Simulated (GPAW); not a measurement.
Crystal: In3As.

```xyz
4
Lattice="4.6717 0.0000 0.0000 0.0000 4.6717 0.0000 0.0000 0.0000 4.6717" Properties=species:S:1:pos:R:3 pbc="T T T"
In    2.3358    2.3358    0.0000
In    2.3358    0.0000    2.3358
In    0.0000    2.3358    2.3358
As    0.0000    0.0000    0.0000
```

The cell comes from a database or a generator and needn't be the stable form of this composition.

```yaml
Program: GPAW 26.7.0
Task: relaxation of cell and atoms
Functional: PBEsol
Potentials_or_basis: PAW data sets generated in the run's folder for this functional
Cutoff: 600 eV
Basis: pw
k_mesh: 6 × 6 × 6
Occupations: fermi-dirac, width 0.05 eV
Spin: no spin polarisation
```

At the start: pressure -2.7 GPa; volume 25.49 Å³/atom.

Problem. Where does the relaxation end?

Solution. Over 4 steps the energy falls by 12.5 meV/atom and the volume is 23.99 Å³/atom (-5.9 %); space group Pm-3m (No. 221, to 0.05 Å).

Step by step:
```
step  energy change (eV)  largest force (eV/Å)  pressure (GPa)  volume (Å³)
   1              0.0000                0.0000           -2.67       101.96
   2             -0.0072                0.0000           -2.50       101.50
   3             -0.0493                0.0000            0.29        95.38
   4             -0.0502                0.0000           -0.02        95.96
```

Final structure:
```yaml
crystal:
  lattice:
    - [4.57829, 0.00000, 0.00000]
    - [0.00000, 4.57829, 0.00000]
    - [0.00000, 0.00000, 4.57829]
  atoms:
    - { symbol: In, position: [0.50000, 0.50000, 0.00000] }
    - { symbol: In, position: [0.50000, 0.00000, 0.50000] }
    - { symbol: In, position: [0.00000, 0.50000, 0.50000] }
    - { symbol: As, position: [0.00000, 0.00000, 0.00000] }
```

Caveat: the real-space grid changes only in steps as the cell moves.

The PBEsol cell relaxation behind this (4 atoms in its input) took 2.3 min of wall time on one thread of Arm Neoverse V2. The host was shared with other jobs.
